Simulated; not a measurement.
# PdPt: what changed settings do

The task: vary one input for PdPt at random, run each variation, and where one fails, undo its changes one group at a time.

Program: an electronic-structure code. Level of theory: DFT PBE, scalar-relativistic, plane waves, PAW for the reference; the trials change it, as their inputs show. These are calculated values, not measurements.

3 further runs of the same task are left out: 3 set aside as unsound or not needed.

## Step 1: Starting point

The structure is trigonal, space group R-3m (No. 166). Conventional cell: a = 2.767 Å, b = 2.767 Å, c = 13.681 Å, α = 90.00°, β = 90.00°, γ = 120.00°. Around Pd (site symmetry -3m) lie 6 Pd at 2.77 Å and 6 Pt at 2.78 Å. Pt (site symmetry -3m) is surrounded by 6 Pt at 2.77 Å and 6 Pd at 2.78 Å.

Coordinates:

```cif
data_structure
_symmetry_space_group_name_H-M 'P 1'
_symmetry_Int_Tables_number 1
_cell_length_a 4.8320
_cell_length_b 4.8320
_cell_length_c 4.8320
_cell_angle_alpha 33.273
_cell_angle_beta 33.273
_cell_angle_gamma 33.273
_cell_volume 30.23
loop_
_atom_site_label
_atom_site_type_symbol
_atom_site_fract_x
_atom_site_fract_y
_atom_site_fract_z
_atom_site_occupancy
Pd1 Pd 0.00000 0.00000 0.00000 1
Pt1 Pt 0.50000 0.50000 0.50000 1
```

Source of the structure: the Materials Project (structure only). It is taken as it stands there.

## Step 2: The reference input

input.yaml

```yaml
crystal:
  lattice:
    - [1.3834012978, 0.7987071117, 4.5603668681]
    - [-1.3834012978, 0.7987071117, 4.5603668681]
    - [0.0, -1.5974142233, 4.5603668681]
  atoms:
    - { symbol: Pd, position: [0.0, 0.0, 0.0] }
    - { symbol: Pt, position: [0.5, 0.5, 0.5] }
basis:
  ecutwfc: 420
kpoints:
  mp_grid: { grid: [6, 6, 6] }
hamiltonian:
  xc: pbe
scf:
  occupations: { method: gaussian, width: 0.1 }
output:
  forces: true
  stress: true
  eigenvalues: true
```


These settings were drawn at random to show what each does; none of the numbers is a converged property of the crystal. Energies are extrapolated to zero smearing. Many trials also carry a cap on SCF cycles, which stays when other changes are undone.

## Step 3: Trial 1

Changes to input.yaml since step 2:

```diff
@@ -8,6 +8,5 @@
     - { symbol: Pt, position: [0.5, 0.5, 0.5] }
-basis:
-  ecutwfc: 420
+basis: {}
 kpoints:
-  mp_grid: { grid: [6, 6, 6] }
+  mp_grid: { grid: [1, 4, 4] }
 hamiltonian:
@@ -15,3 +14,3 @@
 scf:
-  occupations: { method: gaussian, width: 0.1 }
+  occupations: { method: methfessel_paxton }
 output:
```

Run with:

```
> dft run input.yaml --threads 1 --pin off --max-ram 1331MiB --backend cpu --events-out ev --progress --plain --runs-dir out
```

The program printed, cut to the lines that bear on the results:

```text
Warning: crystal.symmetry: narrowed to the stabiliser of the k-point mesh — unitary ops 12 → 4; excluded 8 operations that carry a point of the 1×4×4 mesh (shift [0, 0, 0]) off the mesh (the run samples exactly the mesh kpoints.mp_grid names, as under crystal.symmetry.detect: false, and [...]
Warning: RAYON_NUM_THREADS=1 ignored (pool sized by the plan → 1); use --threads N
[...]
Pseudopotentials: kind: paw
Pseudopotential: Pd, paw, valence charge 18, recommended cutoff 420 eV (normal), Pd.paw
Pseudopotential: Pt, paw, valence charge 18, recommended cutoff 420 eV (normal), Pt.paw
Functional definition: PBE
[...]
Crystal: 2 atoms, lattice volume = 30.233 Å³
Basis set: ecut = 420 eV, 591 PW (Γ), FFT grids on a1−a3, a2−a3, a3, exchange–correlation on 40×40×72 points (8 copies of the dense FFT grid, shifted against one another)
Bands: 22, of which v1, the nominal top of the filled ones, is band 18 counted from 1 (17 counted from 0)
Symmetry: 4 space group operations
k-points: 7 of 16
[...]
SCF iter   1: F=—  HF=-19496.486065 eV  |F-HF|=—  |Δ(HF+E_count)|=         —  Δρ=3.14e-2  dr2=3.32e-1  ethr=1.77e-3  ⟨swp⟩=5.0  Hψ=639  notcnv=0
[...]
SCF iter  10: F=-19496.433338 eV  HF=-19496.433338 eV  |F-HF|=1.40e-9  |Δ(HF+E_count)|=   3.07e-9  S|Δr|=    0.00e0  Δρ=1.75e-6  dr2=1.55e-9  ethr=2.78e-10  ⟨swp⟩=3.0  Hψ=396  notcnv=0
[...]
SCF converged after 10 iterations
Stability not checked: this state was not tested for a lower state beside it, because cold or Methfessel-Paxton smearing, or corrected tetrahedra, fill the levels in a way that the test cannot read (fill_not_monotonic; see scf.lower_state_search)
Free energy (F): -19496.433338 eV
[...]
E sigma→0 (E₀):  -19496.430825 eV
Entropy (-TS):   -0.010054 eV (-5.027 meV/atom)
Fermi energy:    21.470297 eV
[...]
--- Forces (eV/Å), atoms counted from 1 ---
  atom   1  Pd    -0.00000000     0.00000000     0.00000000
  atom   2  Pt     0.00000000     0.00000000     0.00000000
[...]
--- Stress (GPa, compression-positive) ---
        3.178401       9.290380      -5.263402
        9.290380      -7.549205      -3.038826
       -5.263401      -3.038826      10.037615
  P = ⅓ Tr σ = 1.8889 GPa (18.889 kbar)
--- Band table (eV; the first three rows and the last of 7) ---
  k-point 0: bands = ["-77.0358", "-62.6395", "-31.2139", "-31.1583", "-31.0728", "-28.3984", "-28.2712", "-28.1593", "12.3195", "15.2726", "17.6705", "17.6786", "18.1492", "18.4066", "18.4161", "19.9887", "20.0079", "21.3535", "21.4172", "21.4916", "27.7872", "36.1933"]
[...]
```

It took 4.4 s on 1 thread of an x86-64 CPU, shared host; peak memory 0.29 GiB.

The run converges in 10 SCF iterations on 7 irreducible k-points: energy 211 meV per atom below the reference, pressure 1.89 GPa, no gap on the mesh. It warns that the mesh lowers the symmetry.

## Step 4: Trial 2

Changes to input.yaml since step 2:

```diff
@@ -15,3 +15,4 @@
 scf:
-  occupations: { method: gaussian, width: 0.1 }
+  occupations: { method: cold }
+  convergence: { dr2_threshold: "1e-6 eV" }
 output:
```

Run with:

```
> dft run input.yaml --threads 1 --pin off --max-ram 1331MiB --backend cpu --events-out ev --progress --plain --runs-dir out
```

The program printed, cut to the lines that bear on the results:

```text
Warning: scf.convergence.dr2_threshold = 1e-6 eV is looser than this run's default, which is 1e-7 eV or tighter. The error in the forces grows as the threshold's square root, so leave the key out unless less accurate forces are enough
Warning: output.stress: scf.convergence.dr2_threshold = 1e-6 eV is looser than the 2e-10 eV advised for a printed stress (1e-10 eV for each atom of the cell: 2). What an SCF threshold leaves in a stress goes as its square root, and in the free energy as the threshold itself, and one [...]
Warning: RAYON_NUM_THREADS=1 ignored (pool sized by the plan → 1); use --threads N
[...]
Pseudopotentials: kind: paw
Pseudopotential: Pd, paw, valence charge 18, recommended cutoff 420 eV (normal), Pd.paw
Pseudopotential: Pt, paw, valence charge 18, recommended cutoff 420 eV (normal), Pt.paw
Functional definition: PBE
[...]
Crystal: 2 atoms, lattice volume = 30.233 Å³
Basis set: ecut = 420 eV, 591 PW (Γ), FFT grids on a1−a3, a2−a3, a3, exchange–correlation on 40×40×72 points (8 copies of the dense FFT grid, shifted against one another)
Bands: 22, of which v1, the nominal top of the filled ones, is band 18 counted from 1 (17 counted from 0)
Symmetry: 12 space group operations
Space group: R-3m (ITA 166), of the structure as read, at distance tolerance 3.1e-5 Å
k-points: 32 of 216
[...]
SCF iter   1: F=—  HF=-19496.008698 eV  |F-HF|=—  |Δ(HF+E_count)|=         —  Δρ=8.19e-3  dr2=2.08e-2  ethr=1.77e-3  ⟨swp⟩=5.1  Hψ=2857  notcnv=0
[...]
SCF iter   6: F=-19496.007342 eV  HF=-19496.007343 eV  |F-HF|=9.29e-8  |Δ(HF+E_count)|=   1.62e-7  S|Δr|=    0.00e0  Δρ=2.52e-5  dr2=1.73e-7  ethr=2.78e-9  ⟨swp⟩=5.1  Hψ=2828  notcnv=0
[...]
SCF converged after 6 iterations
Stability not checked: this state was not tested for a lower state beside it, because cold or Methfessel-Paxton smearing, or corrected tetrahedra, fill the levels in a way that the test cannot read (fill_not_monotonic; see scf.lower_state_search)
Free energy (F): -19496.007342 eV
[...]
E sigma→0 (E₀):  -19496.006250 eV
Entropy (-TS):   -0.003276 eV (-1.638 meV/atom)
Fermi energy:    21.154284 eV
[...]
--- Forces (eV/Å), atoms counted from 1 ---
  atom   1  Pd    -0.00000000     0.00000000     0.00000000
  atom   2  Pt    -0.00000000     0.00000000     0.00000000
[...]
--- Stress (GPa, compression-positive) ---
        4.350888       0.000000      -0.000000
        0.000000       4.350888      -0.000000
       -0.000000      -0.000000       2.328636
  P = ⅓ Tr σ = 3.6768 GPa (36.768 kbar)
--- Band table (eV; the first three rows and the last of 32) ---
[... band rows left out ...]
[...]
```

It took 6 s on 1 thread of an x86-64 CPU, shared host; peak memory 0.31 GiB.

The run converges in 6 SCF iterations on 32 irreducible k-points: energy 1.02 meV per atom above the reference, pressure 3.68 GPa, no gap on the mesh. It warns that the SCF threshold is loose for the forces; that the typed SCF threshold is loose for the stress.

## Step 5: Trial 3

Changes to input.yaml since step 2:

```diff
@@ -9,5 +9,5 @@
 basis:
-  ecutwfc: 420
+  ecutrho_ratio: 6
 kpoints:
-  mp_grid: { grid: [6, 6, 6] }
+  mp_grid: { kspacing: 1.2 }
 hamiltonian:
@@ -15,3 +15,5 @@
 scf:
-  occupations: { method: gaussian, width: 0.1 }
+  occupations: { method: cold }
+  max_iter: 30
+  convergence: { dr2_threshold: "1e-11 eV" }
 output:
@@ -20 +22,2 @@
   eigenvalues: true
+  dos: { method: smearing }
```

Run with:

```
> dft run input.yaml --threads 1 --pin off --max-ram 1331MiB --backend cpu --events-out ev --progress --plain --runs-dir out
```

The program printed, cut to the lines that bear on the results:

```text
Warning: RAYON_NUM_THREADS=1 ignored (pool sized by the plan → 1); use --threads N
[...]
Pseudopotentials: kind: paw
Pseudopotential: Pd, paw, valence charge 18, recommended cutoff 420 eV (normal), Pd.paw
Pseudopotential: Pt, paw, valence charge 18, recommended cutoff 420 eV (normal), Pt.paw
Functional definition: PBE
[...]
Crystal: 2 atoms, lattice volume = 30.233 Å³
Basis set: ecut = 420 eV, 591 PW (Γ), FFT grids on a1−a3, a2−a3, a3, exchange–correlation on 48×48×80 points (8 copies of the dense FFT grid, shifted against one another)
Bands: 22, of which v1, the nominal top of the filled ones, is band 18 counted from 1 (17 counted from 0)
Symmetry: 12 space group operations
Space group: R-3m (ITA 166), of the structure as read, at distance tolerance 3.1e-5 Å
k-points: 6 of 27
[...]
SCF iter   1: F=—  HF=-19495.396564 eV  |F-HF|=—  |Δ(HF+E_count)|=         —  Δρ=3.43e-2  dr2=1.67e-1  ethr=1.77e-3  ⟨swp⟩=5.2  Hψ=539  notcnv=0
[...]
SCF iter  11: F=-19495.356940 eV  HF=-19495.356940 eV  |F-HF|=0.00e0  |Δ(HF+E_count)|=  3.64e-12  S|Δr|=    0.00e0  Δρ=1.55e-8  dr2=9.17e-14  ethr=1.00e-12  ⟨swp⟩=4.7  Hψ=449  notcnv=0
[...]
SCF converged after 11 iterations
Stability not checked: this state was not tested for a lower state beside it, because cold or Methfessel-Paxton smearing, or corrected tetrahedra, fill the levels in a way that the test cannot read (fill_not_monotonic; see scf.lower_state_search)
Free energy (F): -19495.356940 eV
[...]
E sigma→0 (E₀):  -19495.358548 eV
Entropy (-TS):   0.004824 eV (2.412 meV/atom)
Fermi energy:    20.665519 eV
[...]
--- Forces (eV/Å), atoms counted from 1 ---
  atom   1  Pd    -0.00000000    -0.00000000     0.00000000
  atom   2  Pt     0.00000000     0.00000000     0.00000000
[...]
--- Stress (GPa, compression-positive) ---
       17.736935      -0.000000       0.000000
        0.000000      17.736935      -0.000000
       -0.000000      -0.000000     -14.726105
  P = ⅓ Tr σ = 6.9159 GPa (69.159 kbar)
--- Band table (eV; the first three rows and the last of 6) ---
[... band rows left out ...]
[...]
```

Run time: 5 s. Hardware: 1 thread of an x86-64 CPU, shared host; peak memory 0.3 GiB.

The run converges in 11 SCF iterations on 6 irreducible k-points: energy 325 meV per atom above the reference, pressure 6.92 GPa, no gap on the mesh.

## Step 6: Trial 4

input.yaml

```yaml
crystal:
  lattice:
    - [1.3931323807, 0.7896183269, 4.5237581803]
    - [-1.4387395727, 0.7807307752, 4.5391498366]
    - [-0.0305004415, -1.6332102011, 4.5424635628]
  atoms:
    - { symbol: Pd, position: [0.0, 0.0, 0.0] }
    - { symbol: Pt, position: [0.5, 0.5, 0.5] }
basis:
  ecutwfc: 40
kpoints:
  mp_grid: { grid: [4, 1, 4] }
hamiltonian:
  xc: pw92
scf:
  occupations: { method: gaussian, width: 0.1 }
  n_extra_bands: 20
  algorithm: damped
  max_iter: 83
output:
  forces: true
  stress: true
  eigenvalues: true
```

Run with:

```
> dft run input.yaml --threads 1 --pin off --max-ram 1331MiB --backend cpu --events-out ev --progress --plain --runs-dir out
```

The program printed:

```text
Error: YAML parse error: error: line 18 column 14: unknown variant `damped`, expected one of auto, density_mixing, direct_min
  --> <input>:18:14
   |
16 |   occupations: { method: gaussian, width: 0.1 }
17 |   n_extra_bands: 20
18 |   algorithm: damped
   |              ^ unknown variant `damped`, expected one of auto, density_mixing, direct_min
19 |   max_iter: 83
20 | output:
   |
```

Wall time 0.05 s (1 thread, shared host); peak memory 0.07 GiB.

The program refuses the input.

(Continued in part 2 of 2.)
